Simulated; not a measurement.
**Sc2In: structure types compared**

Aim: relax 2 candidate structures of Sc2In by the same steps and rank them by energy.

Method: DFT PBE, scalar-relativistic, plane waves, PAW.

1 further run of the same task is left out (it didn't finish).

### Step 1. The starting structure

It takes space group P6_3/mmc (No. 194, hexagonal). The conventional cell has a = 5.043 Å, b = 5.043 Å, c = 6.302 Å, α = 90.00°, β = 90.00°, γ = 120.00°. Sc (site symmetry -3m) has 8 Sc at 3.15 to 3.31 Å and 6 In at 3.31 Å as nearest neighbours. Sc (site symmetry -6m2) is surrounded by 5 In at 2.91 to 3.15 Å and 6 Sc at 3.31 Å. Around In (site symmetry -6m2) lie 11 Sc at 2.91 to 3.31 Å.

Structure file:

```
Sc In
1.0
     5.04304    0.00000    0.00000
    -2.52152    4.36740    0.00000
     0.00000    0.00000    6.30227
Sc In
4 2
Direct
  0.00000 0.00000 0.00000
  0.00000 0.00000 0.50000
  0.33333 0.66667 0.75000
  0.66667 0.33333 0.25000
  0.33333 0.66667 0.25000
  0.66667 0.33333 0.75000
```

This is candidate A: structure listed in a database for this formula (P6_3/mmc, No. 194).

### Step 2. A first look at the start (candidate A)

File input.yaml:

```yaml
crystal:
  lattice:
    - [5.0430440971, 0.0, 0.0]
    - [-2.5215220486, 4.3674043005, 0.0]
    - [0.0, 0.0, 6.30226521]
  atoms:
    - { symbol: Sc, position: [0.0, 0.0, 0.0] }
    - { symbol: Sc, position: [0.0, 0.0, 0.5] }
    - { symbol: Sc, position: [0.33333333, 0.66666667, 0.75] }
    - { symbol: Sc, position: [0.66666667, 0.33333333, 0.25] }
    - { symbol: In, position: [0.33333333, 0.66666667, 0.25] }
    - { symbol: In, position: [0.66666667, 0.33333333, 0.75] }
basis:
  ecutwfc: 420
kpoints:
  mp_grid: { grid: [6, 6, 4] }
hamiltonian:
  xc: pbe
scf:
  occupations: { method: gaussian, width: 0.1 }
  lower_state_search: "off"
output:
  forces: true
  stress: true
  eigenvalues: true
```

Run with:

```console
> dft run input.yaml --threads 1 --pin off --max-ram 2560MiB --backend cpu --events-out ev --progress --plain --runs-dir out
```

Output (excerpt; [...] marks lines left out):

```text
[...]
SCF converged after 6 iterations
Free energy (F): -19741.242443 eV
[...]
E sigma→0 (E₀):  -19741.219463 eV
Entropy (-TS):   -0.045960 eV (-7.660 meV/atom)
Fermi energy:    10.696404 eV
[...]
--- Forces (eV/Å), atoms counted from 1 ---
  atom   1  Sc     0.00000000    -0.00000000     0.00000000
  atom   2  Sc     0.00000000     0.00000000     0.00000000
  atom   3  Sc     0.00000000     0.00000000     0.00000000
  atom   4  Sc    -0.00000000    -0.00000000    -0.00000000
  atom   5  In     0.00000000     0.00000000     0.00000000
  atom   6  In     0.00000000    -0.00000000    -0.00000000
[...]
--- Stress (GPa, compression-positive) ---
        0.544207       0.000000      -0.000000
        0.000000       0.544207      -0.000000
       -0.000000      -0.000000      -0.002711
  P = ⅓ Tr σ = 0.3619 GPa (3.619 kbar)
--- Band table (eV; the first three rows and the last of 21) ---
[...]
```

It took 7.3 s on 1 thread of Intel Xeon Platinum 8259CL at 2.50GHz (Skylake/Cascade Lake), shared host; peak memory 0.5 GiB.

Read-out: pressure 0.4 GPa, largest force 0.00 eV/Å, gap on this mesh none (metal). The gap decides the next run's mesh: 12×12×6 points.

### Step 3. Relaxing cell and atoms (candidate A)

input.yaml: that of step 2 with these lines changed.

```diff
@@ -15,3 +15,3 @@
 kpoints:
-  mp_grid: { grid: [6, 6, 4] }
+  mp_grid: { grid: [12, 12, 6] }
 hamiltonian:
@@ -20,3 +20,2 @@
   occupations: { method: gaussian, width: 0.1 }
-  lower_state_search: "off"
 output:
@@ -25 +24,6 @@
   eigenvalues: true
+relax:
+  adjacent_minimum: "off"
+  f_tol: 0.01
+  max_steps: 80
+  cell: { stress_tol: 0.05 }
```

Run with:

```console
> dft run input.yaml --threads 1 --pin off --max-ram 2560MiB --backend cpu --events-out ev --progress --plain --runs-dir out
```

Output:

```text
Warning: RAYON_NUM_THREADS=1 ignored (pool sized by the plan → 1); use --threads N
Engine: dft, x86_64-unknown-linux-gnu
Pseudopotentials: kind: paw
Pseudopotential: Sc, paw, valence charge 11, recommended cutoff 420 eV (normal), Sc.paw
Pseudopotential: In, paw, valence charge 13, recommended cutoff 420 eV (normal), In.paw
Functional definition: PBE
  parameter kappa = 0.804
  parameter beta = 0.06672455060314922
  exchange = pbe_x(kappa = kappa, mu = beta*pi^2/3)
  correlation = pbe_c(beta = beta)
Crystal: 6 atoms, lattice volume = 138.807 Å³
Basis set: ecut = 420 eV, 2715 PW (Γ), exchange–correlation on 72×72×90 points (8 copies of the dense FFT grid, shifted against one another)
Bands: 42, of which v1, the nominal top of the filled ones, is band 35 counted from 1 (34 counted from 0)
Symmetry: 24 space group operations
Space group: P63/mmc (ITA 194), of the structure as read, at distance tolerance 5.2e-5 Å
k-points: 76 of 864
Non-local potential: Sc, projectors of the file, l = 0: 3, l = 1: 2, l = 2: 3, l = 3: 1
Non-local potential: In, projectors of the file, l = 0: 2, l = 1: 2, l = 2: 2, l = 3: 2
PAW form: soft (Blöchl's): semilocal exchange-correlation on the pseudo side does not see the compensation charge
PAW one-centre angular grid: Sc, 590 points (default); XC on 64 Gauss nodes
PAW one-centre angular grid: In, 590 points (default); XC on 64 Gauss nodes
Initial density: superposition of atomic densities (neutral atoms: chi_scale 0, normalization atom), corrected by the library's trained network
Initial wavefunctions: pseudopotential atomic-orbital guess
Functional: x = pbe(κ = 0.804, μ = 0.2195149727645171), c = pbe(β = 0.06672455060314922)
SCF iter   1: F=—  HF=-19741.249496 eV  |F-HF|=—  |Δ(HF+E_count)|=         —  Δρ=5.01e-3  dr2=7.25e-2  ethr=1.77e-3  ⟨swp⟩=5.9  Hψ=13080  notcnv=0
preconditioner: auto → Kerker (q_TF=auto, 2.434 Å⁻¹)  [metal: Δε(μ)=0.004 eV  Ē_g=9.471 eV  σ=0.100 eV  W_gap=0.02  n_scr=22 (ndim 8)  ℏωp=19.4 eV  f_vac=0.000  D(μ)=8.57/eV (n_scr^D=96)]
SCF iter   2: F=—  HF=-19741.241865 eV  |F-HF|=—  |Δ(HF+E_count)|=   7.63e-3  Δρ=2.15e-3  dr2=1.19e-2  ethr=1.04e-4  ⟨swp⟩=1.7  Hψ=3940  notcnv=0
SCF iter   3: F=—  HF=-19741.240859 eV  |F-HF|=—  |Δ(HF+E_count)|=   1.01e-3  Δρ=5.26e-4  dr2=2.38e-4  ethr=1.70e-5  ⟨swp⟩=2.0  Hψ=3756  notcnv=0
SCF iter   4: F=—  HF=-19741.240962 eV  |F-HF|=—  |Δ(HF+E_count)|=   1.03e-4  Δρ=1.20e-4  dr2=1.70e-5  ethr=3.40e-7  ⟨swp⟩=2.1  Hψ=4094  notcnv=0
SCF iter   5: F=—  HF=-19741.240975 eV  |F-HF|=—  |Δ(HF+E_count)|=   1.25e-5  Δρ=3.01e-5  dr2=1.11e-6  ethr=2.44e-8  ⟨swp⟩=2.9  Hψ=6093  notcnv=0  defer=31
SCF iter   6: F=-19741.240975 eV  HF=-19741.240975 eV  |F-HF|=2.31e-8  |Δ(HF+E_count)|=   2.29e-7  Δρ=6.84e-6  dr2=6.91e-8  ethr=1.43e-10  ⟨swp⟩=8.4  Hψ=12086  notcnv=0
SCF 1 converged in 6 iterations: F = -19741.240975 eV  dr2 = 6.91e-8
relax step   1: F+E_penalty+E_count = -19741.24097523 eV  Δ(F+E_penalty+E_count) = +0.000e0 eV  max|allowed force component| = 1.022e-17 eV/Å  Δτ_max = 0.0000 Å  P = +0.361 GPa  Ω = 138.807 Å³  (6 SCF iters, dr2 threshold 1.00e-7 eV, accepted)
Crystal: 6 atoms, lattice volume = 139.953 Å³
Basis set: ecut = 420 eV, 2763 PW (Γ), exchange–correlation on 72×72×90 points (8 copies of the dense FFT grid, shifted against one another)
Initial density: handed on by an earlier stage of this run
Initial wavefunctions: those handed on with the density
iter 1 solved again at ethr=7.06e-7 eV; its pass at ethr=3.10e-3 eV (dr2=4.94e-4 eV) is discarded
SCF iter   1: F=—  HF=-19741.241941 eV  |F-HF|=—  |Δ(HF+E_count)|=         —  Δρ=4.92e-4  dr2=5.47e-4  ethr=7.06e-7  ⟨swp⟩=2.2  Hψ=17915  notcnv=0
preconditioner: auto → Kerker (q_TF=auto, 2.431 Å⁻¹)  [metal: Δε(μ)=0.010 eV  Ē_g=9.428 eV  σ=0.100 eV  W_gap=0.05  n_scr=22 (ndim 8)  ℏωp=19.3 eV  f_vac=0.000  D(μ)=8.86/eV (n_scr^D=96)]
SCF iter   2: F=—  HF=-19741.241848 eV  |F-HF|=—  |Δ(HF+E_count)|=   9.33e-5  Δρ=2.76e-4  dr2=1.74e-4  ethr=7.06e-7  ⟨swp⟩=2.0  Hψ=3783  notcnv=0
SCF iter   3: F=—  HF=-19741.241801 eV  |F-HF|=—  |Δ(HF+E_count)|=   4.65e-5  Δρ=7.19e-5  dr2=1.18e-5  ethr=2.49e-7  ⟨swp⟩=2.0  Hψ=3879  notcnv=0
iter 4 did not close the SCF: its close was put off for the readings that it lacked (scf_convergence_deferred on its scf_iter line)
SCF iter   4: F=-19741.241798 eV  HF=-19741.241798 eV  |F-HF|=1.30e-7  |Δ(HF+E_count)|=   2.78e-6  Δρ=1.41e-5  dr2=3.40e-7  ethr=1.69e-8  ⟨swp⟩=2.0  Hψ=4653  notcnv=0
iter 5 did not close the SCF: its close was put off for the readings that it lacked (scf_convergence_deferred on its scf_iter line)
SCF iter   5: F=-19741.241798 eV  HF=-19741.241798 eV  |F-HF|=6.67e-9  |Δ(HF+E_count)|=   2.87e-8  Δρ=2.86e-6  dr2=1.51e-8  ethr=4.86e-10  ⟨swp⟩=2.0  Hψ=4288  notcnv=0
SCF iter   6: F=-19741.241798 eV  HF=-19741.241798 eV  |F-HF|=5.68e-10  |Δ(HF+E_count)|=   2.30e-9  Δρ=7.21e-7  dr2=9.00e-10  ethr=2.16e-11  ⟨swp⟩=1.3  Hψ=8470  notcnv=0
SCF 2 converged in 6 iterations: F = -19741.241798 eV  dr2 = 9.00e-10
relax step   2: F+E_penalty+E_count = -19741.24179844 eV  Δ(F+E_penalty+E_count) = -8.232e-4 eV  max|allowed force component| = 3.123e-17 eV/Å  Δτ_max = 0.0000 Å  P = -0.225 GPa  Ω = 139.953 Å³  energy of the carried Pulay correction = -2.198e-4 eV  (6 SCF iters, dr2 threshold 6.00e-7 eV, accepted)
Crystal: 6 atoms, lattice volume = 139.502 Å³
iter 1 solved again at ethr=7.67e-8 eV; its pass at ethr=3.10e-3 eV (dr2=5.37e-5 eV) is discarded
SCF iter   1: F=—  HF=-19741.242336 eV  |F-HF|=—  |Δ(HF+E_count)|=         —  Δρ=1.68e-4  dr2=7.10e-5  ethr=7.67e-8  ⟨swp⟩=3.4  Hψ=18177  notcnv=0
preconditioner: auto → Kerker (q_TF=auto, 2.432 Å⁻¹)  [metal: Δε(μ)=0.006 eV  Ē_g=9.419 eV  σ=0.100 eV  W_gap=0.03  n_scr=22 (ndim 8)  ℏωp=19.4 eV  f_vac=0.000  D(μ)=8.93/eV (n_scr^D=96)]
SCF iter   2: F=—  HF=-19741.242334 eV  |F-HF|=—  |Δ(HF+E_count)|=   2.52e-6  Δρ=9.34e-5  dr2=2.20e-5  ethr=7.67e-8  ⟨swp⟩=2.1  Hψ=4038  notcnv=0
SCF iter   3: F=—  HF=-19741.242328 eV  |F-HF|=—  |Δ(HF+E_count)|=   6.14e-6  Δρ=2.36e-5  dr2=1.27e-6  ethr=3.14e-8  ⟨swp⟩=2.0  Hψ=3900  notcnv=0
iter 4 did not close the SCF: its close was put off for the readings that it lacked (scf_convergence_deferred on its scf_iter line)
SCF iter   4: F=-19741.242327 eV  HF=-19741.242327 eV  |F-HF|=1.07e-8  |Δ(HF+E_count)|=   2.66e-7  Δρ=4.42e-6  dr2=3.10e-8  ethr=1.81e-9  ⟨swp⟩=2.1  Hψ=4600  notcnv=0
iter 5 did not close the SCF: its close was put off for the readings that it lacked (scf_convergence_deferred on its scf_iter line)
SCF iter   5: F=-19741.242327 eV  HF=-19741.242327 eV  |F-HF|=3.13e-10  |Δ(HF+E_count)|=   2.38e-9  Δρ=8.19e-7  dr2=1.01e-9  ethr=4.43e-11  ⟨swp⟩=2.0  Hψ=4582  notcnv=0
SCF iter   6: F=-19741.242327 eV  HF=-19741.242327 eV  |F-HF|=4.00e-11  |Δ(HF+E_count)|=  1.09e-10  Δρ=2.19e-7  dr2=7.56e-11  ethr=1.44e-12  ⟨swp⟩=1.0  Hψ=8684  notcnv=0
SCF 3 converged in 6 iterations: F = -19741.242327 eV  dr2 = 7.56e-11
relax step   3: F+E_penalty+E_count = -19741.24232724 eV  Δ(F+E_penalty+E_count) = -5.288e-4 eV  max|allowed force component| = 3.662e-17 eV/Å  Δτ_max = 0.0000 Å  P = -0.002 GPa  Ω = 139.502 Å³  energy of the carried Pulay correction = -1.337e-4 eV  (6 SCF iters, dr2 threshold 2.28e-7 eV, accepted)
Initial wavefunctions: pseudopotential atomic-orbital guess (no wavefunctions were taken with the density)
iter 1 solved again at ethr=1.08e-7 eV; its pass at ethr=3.10e-3 eV (dr2=7.59e-5 eV) is discarded
SCF iter   1: F=—  HF=-19741.242457 eV  |F-HF|=—  |Δ(HF+E_count)|=         —  Δρ=1.39e-5  dr2=2.47e-8  ethr=1.08e-7  ⟨swp⟩=3.6  Hψ=20793  notcnv=0
eigensolver tolerance schedule: the retry pair's looser diagonalisation over-reported the residual by 3066.60 of it (diagonalisation noise at 0.12 of the residual, at the tolerance the schedule requests for it); recorded, not acted on — ethr = c·dr2/N_el stays at c = 1.0e-1
preconditioner: auto → Kerker (q_TF=auto, 2.432 Å⁻¹)  [metal: Δε(μ)=0.005 eV  Ē_g=9.425 eV  σ=0.100 eV  W_gap=0.03  n_scr=22 (ndim 8)  ℏωp=19.4 eV  f_vac=0.000  D(μ)=8.92/eV (n_scr^D=96)]
SCF iter   2: F=—  HF=-19741.242469 eV  |F-HF|=—  |Δ(HF+E_count)|=   1.20e-5  Δρ=7.02e-6  dr2=5.95e-9  ethr=3.54e-11  ⟨swp⟩=3.0  Hψ=6249  notcnv=0
SCF iter   3: F=—  HF=-19741.242469 eV  |F-HF|=—  |Δ(HF+E_count)|=   1.46e-7  Δρ=9.81e-7  dr2=2.91e-10  ethr=8.50e-12  ⟨swp⟩=2.9  Hψ=6498  notcnv=0
iter 4 did not close the SCF: its close was put off for the readings that it lacked (scf_convergence_deferred on its scf_iter line)
SCF iter   4: F=-19741.242469 eV  HF=-19741.242469 eV  |F-HF|=2.18e-11  |Δ(HF+E_count)|=   1.75e-9  Δρ=9.54e-8  dr2=7.81e-12  ethr=1.00e-12  ⟨swp⟩=2.1  Hψ=3707  notcnv=0
iter 5 did not close the SCF: its close was put off for the readings that it lacked (scf_convergence_deferred on its scf_iter line)
SCF iter   5: F=-19741.242469 eV  HF=-19741.242469 eV  |F-HF|=1.09e-11  |Δ(HF+E_count)|=  1.82e-11  Δρ=3.33e-8  dr2=1.15e-12  ethr=1.00e-12  ⟨swp⟩=1.0  Hψ=3192  notcnv=0
iter 6 did not close the SCF: its close was put off for the readings that it lacked (scf_convergence_deferred on its scf_iter line)
SCF iter   6: F=-19741.242469 eV  HF=-19741.242469 eV  |F-HF|=3.64e-12  |Δ(HF+E_count)|=  7.28e-12  Δρ=5.52e-9  dr2=6.01e-14  ethr=1.00e-12  ⟨swp⟩=1.0  Hψ=3192  notcnv=0
iter 7 did not close the SCF: its close was put off for the readings that it lacked (scf_convergence_deferred on its scf_iter line)
SCF iter   7: F=-19741.242469 eV  HF=-19741.242469 eV  |F-HF|=0.00e0  |Δ(HF+E_count)|=  3.64e-12  Δρ=1.21e-9  dr2=4.11e-15  ethr=1.00e-12  ⟨swp⟩=1.0  Hψ=3192  notcnv=0
SCF iter   8: F=-19741.242469 eV  HF=-19741.242469 eV  |F-HF|=3.64e-12  |Δ(HF+E_count)|=  3.64e-12  Δρ=3.19e-10  dr2=2.53e-16  ethr=1.00e-12  ⟨swp⟩=1.1  Hψ=6743  notcnv=0
SCF 4 converged in 8 iterations: F = -19741.242469 eV  dr2 = 2.53e-16
relax step   4: F+E_penalty+E_count = -19741.24246917 eV  Δ(F+E_penalty+E_count) = -1.419e-4 eV  max|allowed force component| = 2.930e-17 eV/Å  Δτ_max = 0.0000 Å  P = -0.003 GPa  Ω = 139.502 Å³  stress off target by 3.91e-3 GPa  SCF on the basis re-selected at this cell (its energy is not comparable with the rows above)  (8 SCF iters)
basis re-selected at this cell: Δ(F+E_penalty+E_count) = -1.419e-4 eV, ΔP = -0.000 GPa vs the last step (what re-selecting the basis moved, of the pressure what is left beyond the Pulay correction that the steps carried, after the strain that the cell walked since its last selection, with what the two solves' SCF thresholds leave and, on support functions, any second-order correction that the steps lacked; it is no measure of the basis error at this ecutwfc). This SCF's stress stands 3.91e-3 GPa from its target on what of the cell is left free (relax.cell.stress_tol is 5.00e-2 GPa) and its largest allowed force component is 2.93e-17 eV/Å (relax.f_tol is 1.00e-2 eV/Å): within both
SCF converged after 8 iterations
Free energy (F): -19741.242469 eV
Harris-Foulkes:  -19741.242469 eV  (|F-HF|=3.64e-12)
Internal energy: -19741.197870 eV  (E = F + TS)
E sigma→0 (E₀):  -19741.220169 eV
Entropy (-TS):   -0.044599 eV (-7.433 meV/atom)
Fermi energy:    10.644058 eV
--- Per-component energies (eV) ---
  E_band       = -658.243758
  E_kinetic    = 1531.060044
  E_local      = -5330.310102  (includes V_loc(G=0)·N_el)
  E_nonlocal   = 1062.859953
  E_hartree    = 1932.471303
  E_xc         = -850.371087
  E_vxc        = -718.585046  (∫ρ·V_xc dr)
  E_paw        = -12129.633307  (= ΣΔE_a)
  E_vpaw       = -1068.211308  (= ΣTr[D̂ρ^β])
  E_aug_tail   = 0.000095  (compensation charges beyond the density's cutoff)
  E_ewald      = -5957.274768
  E_smearing   = -0.044599  (= −TS)
  E_closure    = 0.000000  (closes the sum)
  Σ components = -19741.242469   (vs F -19741.242469, Δ=0.00e0)
--- Forces (eV/Å), atoms counted from 1 ---
  atom   1  Sc     0.00000000    -0.00000000     0.00000000
  atom   2  Sc    -0.00000000    -0.00000000     0.00000000
  atom   3  Sc     0.00000000     0.00000000     0.00000000
  atom   4  Sc    -0.00000000    -0.00000000    -0.00000000
  atom   5  In     0.00000000     0.00000000     0.00000000
  atom   6  In    -0.00000000    -0.00000000    -0.00000000
  max |Σ_I F_I| component: 4.63e-18 eV/Å
--- Stress (GPa, compression-positive) ---
       -0.003905       0.000000       0.000000
        0.000000      -0.003905       0.000000
        0.000000      -0.000000       0.000179
  P = ⅓ Tr σ = -0.0025 GPa (-0.025 kbar)
--- Band table (eV; the first three rows and the last of 76) ---
  k-point 0: bands = ["-39.1702", "-39.1606", "-39.0908", "-39.0687", "-17.8690", "-17.8690", "-17.8248", "-17.8157", "-17.8157", "-17.7925", "-17.7796", "-17.7134", "-17.7134", "-17.6859", "-17.6859", "-17.5275", "-3.3541", "-3.3491", "-3.3334", "-3.3334", "-3.3295", "-3.3295", "-3.3256", "-3.3256", "-3.2745", "-3.2745", "3.0944", "5.6844", "7.7793", "8.8514", "8.8514", "9.8990", "9.8990", "10.0514", "10.4507", "10.4507", "10.5489", "10.5489", "12.2493", "12.2493", "12.3816", "12.7071"]
  k-point 1: bands = ["-39.1694", "-39.1611", "-39.0894", "-39.0703", "-17.8658", "-17.8658", "-17.8200", "-17.8200", "-17.8103", "-17.7868", "-17.7811", "-17.7108", "-17.7108", "-17.6873", "-17.6873", "-17.5474", "-3.3511", "-3.3467", "-3.3339", "-3.3339", "-3.3336", "-3.3336", "-3.3181", "-3.3181", "-3.2769", "-3.2769", "3.2077", "5.3603", "8.0852", "8.8837", "8.8837", "9.7155", "9.7155", "10.1213", "10.5782", "10.5782", "10.5838", "10.5838", "12.2212", "12.3360", "12.3360", "12.4386"]
  k-point 2: bands = ["-39.1674", "-39.1627", "-39.0856", "-39.0746", "-17.8571", "-17.8571", "-17.8309", "-17.8309", "-17.7963", "-17.7851", "-17.7454", "-17.7047", "-17.7047", "-17.6914", "-17.6914", "-17.6015", "-3.3449", "-3.3423", "-3.3361", "-3.3361", "-3.3352", "-3.3352", "-3.3065", "-3.3065", "-3.2838", "-3.2838", "3.5395", "4.7122", "8.7351", "8.9850", "8.9850", "9.4182", "9.4182", "10.0883", "10.6538", "10.6538", "10.7217", "10.7217", "11.6185", "12.2829", "12.5736", "12.5736"]
  k-point 75: bands = ["-39.1612", "-39.1612", "-39.0838", "-39.0838", "-17.8819", "-17.8819", "-17.8375", "-17.8375", "-17.7874", "-17.7874", "-17.7315", "-17.7315", "-17.6596", "-17.6596", "-17.6552", "-17.6552", "-3.3450", "-3.3450", "-3.3411", "-3.3411", "-3.3343", "-3.3343", "-3.3027", "-3.3027", "-3.2937", "-3.2937", "5.2798", "5.2798", "7.5720", "7.5720", "8.1397", "8.1397", "10.0012", "10.0012", "11.0155", "11.0155", "11.0329", "11.0329", "11.5526", "11.5526", "12.0890", "12.0890"]
--- Relaxed structure (3 steps of the walk, 3 accepted, 1 SCFs on fresh bases) ---
  F+E_penalty+E_count = -19741.24246917 eV   max|allowed force component| = 2.930e-17 eV/Å   (the final SCF, on the basis selected at the relaxed cell)
  cell:  # Å, volume = 139.5021 Å³
    - [5.059029841676413, 2.8959005037672406e-11, 1.0942396124711425e-33]
    - [-2.529514920863286, 4.381248361380861, -4.388181717008096e-34]
    - [1.4065358252360258e-33, 1.5628175835955844e-34, 6.293839433950321]
  atoms:
    - { symbol: Sc, position: [-9.541789831902482e-36, -5.35910967227034e-36, -1.1459748282240463e-35] }
    - { symbol: Sc, position: [3.86475617500618e-38, 1.0718219344664247e-36, 0.5] }
    - { symbol: Sc, position: [0.33333333333333337, 0.6666666666666666, 0.75] }
    - { symbol: Sc, position: [0.6666666666666666, 0.33333333333333337, 0.25] }
    - { symbol: In, position: [0.33333333333333337, 0.6666666666666666, 0.25] }
    - { symbol: In, position: [0.6666666666666666, 0.33333333333333337, 0.75] }
```

Wall time 2.3 min (1 thread of Intel Xeon Platinum 8259CL at 2.50GHz (Skylake/Cascade Lake), shared host); peak memory 0.69 GiB.

Step by step:

| step | energy from step 1 (eV/cell) | largest force component (eV/Å) | pressure (GPa) | volume (Å³) |
| --- | --- | --- | --- | --- |
| 1 | 0.0000 | 0.0000 | 0.36 | 138.81 |
| 2 | -0.0008 | 0.0000 | -0.23 | 139.95 |
| 3 | -0.0014 | 0.0000 | 0.00 | 139.50 |
| 4 | -0.0015 | 0.0000 | 0.00 | 139.50 |

Step 1 is the start. Step 4 repeats the geometry before it on a plane-wave basis chosen anew for that cell, so its energy need not be comparable with the rows above.

|  | before | after | change |
| --- | --- | --- | --- |
| a (Å) | 5.043 | 5.059 | +0.3 % |
| b (Å) | 5.043 | 5.059 | +0.3 % |
| c (Å) | 6.302 | 6.294 | -0.1 % |
| volume (Å³/atom) | 23.13 | 23.25 | +0.5 % |
| shortest distance (Å) | 2.912 | 2.921 | +0.3 % |
| space group (0.01 Å) | P6_3/mmc | P6_3/mmc | same |

The run keeps the 24 symmetry operations of the start, so it could not have lowered the symmetry.

### Step 4. A further run, with the input changed

File input.yaml:

```yaml
crystal:
  lattice:
    - [5.0590298417, 0.0, 0.0]
    - [-2.5295149209, 4.3812483614, 0.0]
    - [0.0, 0.0, 6.293839434]
  atoms:
    - { symbol: Sc, position: [0.0, 0.0, 0.0] }
    - { symbol: Sc, position: [0.0, 0.0, 0.5] }
    - { symbol: Sc, position: [0.3333333333, 0.6666666667, 0.75] }
    - { symbol: Sc, position: [0.6666666667, 0.3333333333, 0.25] }
    - { symbol: In, position: [0.3333333333, 0.6666666667, 0.25] }
    - { symbol: In, position: [0.6666666667, 0.3333333333, 0.75] }
basis:
  ecutwfc: "20 eV"
kpoints:
  mp_grid: { grid: [12, 12, 6] }
hamiltonian:
  xc: pbe
scf:
  occupations: { method: gaussian, width: 0.1 }
  max_iter: 50
output:
  forces: true
  eigenvalues: true
  stress: true
```

Run with:

```console
> dft run input.yaml --threads 1 --pin off --max-ram 2560MiB --backend cpu --events-out ev --progress --plain --runs-dir out
```

Output:

```text
Error: inconsistent input (basis.ecutwfc, kpoints): the smallest per-k basis holds n_pw = 23 plane waves (k-point 0, counted from 0 among those solved) but the deck needs at least 36 band(s) per channel, and no run solves more bands than the smallest per-k basis has plane waves; raise basis.ecutwfc until the smallest per-k basis, which caps the automatic band count, holds at least 36 plane waves
```

Run time: 0.15 s. Hardware: 1 thread of Intel Xeon Platinum 8259CL at 2.50GHz (Skylake/Cascade Lake), shared host; peak memory 0.098 GiB.

### Step 5. What went wrong

Nothing was computed: the input was turned down at the start. Its message: «inconsistent input (basis.ecutwfc, kpoints): the smallest per-k basis holds n_pw = 23 plane waves (k-point 0, counted from 0 among those solved) but the deck needs at least 36 band(s) per channel ...»

In the input, basis.ecutwfc is 20 eV. With so few plane waves the basis is incomplete by a wide margin. At this value the smallest basis holds 23 plane waves, fewer than the 36 bands to be solved.

Fix: set basis.ecutwfc to 420.

### Step 6. Candidate B: rutile type (P4_2/mnm, No. 136)

The structure is tetragonal, space group P4_2/mnm (No. 136). Conventional cell: a = 6.059 Å, b = 6.059 Å, c = 3.903 Å, α = 90.00°, β = 90.00°, γ = 90.00°. Sc (site symmetry m2m) has 3 In at 2.56 to 2.62 Å as nearest neighbours. In (site symmetry mmm) is surrounded by 6 Sc at 2.56 to 2.62 Å.

```xyz
6
Lattice="6.0588 0.0000 0.0000 0.0000 6.0588 0.0000 0.0000 0.0000 3.9025" Properties=species:S:1:pos:R:3 pbc="T T T"
Sc    1.8540    1.8540    0.0000
Sc    1.1754    4.8834    1.9513
Sc    4.2048    4.2048    0.0000
Sc    4.8834    1.1754    1.9513
In    0.0000    0.0000    0.0000
In    3.0294    3.0294    1.9513
```

[end of part 1 of 3]
